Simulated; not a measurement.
# Ta2AlC2N: one candidate of a structure search, part 3 of 3

Aim: relax a trial structure of Ta2AlC2N and see where it ends.

DFT PBE, scalar-relativistic, plane waves, PAW. The steps go on from the part before.

## 7. A run with other settings

Contents of input.yaml:

```yaml
crystal:
  lattice:
    - [2.7475134176, 0.0, 0.0]
    - [-1.3737567088, 2.3794164169, 0.0]
    - [0.0, 0.0, 17.7369636357]
  atoms:
    - { symbol: Ta, position: [0.6666666667, 0.3333333333, 0.5782147567] }
    - { symbol: Ta, position: [0.6666666667, 0.3333333333, 0.311793355] }
    - { symbol: Al, position: [0.0, 0.0, 0.4459158941] }
    - { symbol: C, position: [0.0, 0.0, 0.1398735887] }
    - { symbol: C, position: [0.0, 0.0, 0.2222900229] }
    - { symbol: "N", position: [0.6666666667, 0.3333333333, 0.1075174026] }
basis:
  ecutwfc: 420
  ecutrho_ratio: 1
kpoints:
  mp_grid: { grid: [18, 18, 2] }
hamiltonian:
  xc: pbe
scf:
  occupations: { method: gaussian, width: 0.1 }
  max_iter: 50
output:
  forces: true
  eigenvalues: true
  stress: true
```

The run is started by

```sh
dft run input.yaml --threads 1 --pin off --max-ram 2560MiB --backend cpu --events-out ev --progress --plain --runs-dir out
```

What it wrote, cut to the lines that bear on the results:

```text
Warning: basis.ecutrho_ratio = 1 (ecutrho = 420 eV) is below the records' recommended 1680 eV
settings of this run that can trade accuracy for cost: basis.ecutrho_ratio < 4. Do not mix this run's numbers with those of runs without the same settings; the input reference describes each key
Warning: RAYON_NUM_THREADS=1 ignored (pool sized by the plan → 1); use --threads N
[...]
Pseudopotentials: kind: paw
Pseudopotential: Ta, paw, valence charge 13, recommended cutoff 420 eV (normal), Ta.paw
[...]
  atom   5  C      0.00000000    -0.00000000     0.02586077
  atom   6  N      0.00000000    -0.00000000     0.01596658
[...]
--- Stress (GPa, compression-positive) ---
        1.239180      -0.000000      -0.000000
       -0.000000       1.239180       0.000000
       -0.000000       0.000000       2.737732
  P = ⅓ Tr σ = 1.7387 GPa (17.387 kbar)
--- Band table (eV; the first three rows and the last of 74) ---
[... band rows left out ...]
[...]
settings of this run that can trade accuracy for cost: basis.ecutrho_ratio < 4. Do not mix this run's numbers with those of runs without the same settings; the input reference describes each key
```

Wall time 48 s (1 thread of Intel Xeon at 2.50GHz (Skylake/Cascade Lake), shared host); peak memory 0.46 GiB.

## 8. A look at that input

This run ends as converged, with warnings (cutoff below recommended). Its log warns: «basis.ecutrho_ratio = 1 (ecutrho = 420 eV) is below the records' recommended 1680 eV»

In the input, basis.ecutrho_ratio is 1. The grid or cutoff for the density and potential is too coarse for the wavefunction basis: a density holds Fourier components up to twice the waves' wavevector.

To undo it: delete basis.ecutrho_ratio (the default then holds).

```
    run     ending   energy change  pressure (GPa)  gap (eV)  force (eV/Å)  cycles   time
 step 6  converged               0             0.0      0.00          0.00       -  8 min
altered  converged  -52.8 meV/atom             1.7      0.00          0.19      11   48 s
```

Changing the numerical grids moves the energy by -52.8 meV/atom, and the pressure goes from 0.0 to 1.7 GPa and the largest force goes from 0.00 to 0.19 eV/Å. The log warns that the cutoff is under what these potentials recommend, so the shift holds truncation error.

## 9. Summary of results

The summary covers parts 1 to 3. Changes of volume or cell count from the first structure of part 1.

| quantity | value |
| --- | --- |
| symmetry at the end (tolerance 0.05 Å) | space group P3m1 (No. 156) |
| conventional cell | a = 2.748 Å, b = 2.748 Å, c = 17.737 Å, α = 90.00°, β = 90.00°, γ = 120.00° |
| volume | 19.33 Å³/atom |
| energy over the elements (uncorrected; H, N, O, F and Cl as molecules) | +0.91 eV/atom |
| gap on the mesh | none (metal) |

What this shows: The space group P3m1 (No. 156) is kept, and the volume per atom grows by 2.3 % from the first guess. The formation energy is positive, so the separate elements lie lower. No finished test with a distortion of lower symmetry is shown, so the end may be a saddle point. Spin-orbit coupling is left out for Ta. The cell holds empty space of several Å, a single layer or slab in vacuum, so volume, pressure and the long edge depend on that space. Where forces pass 15 eV/Å atoms stand far too close, the PAW spheres overlap strongly and those numbers are rough. Other magnetic orders were not searched.
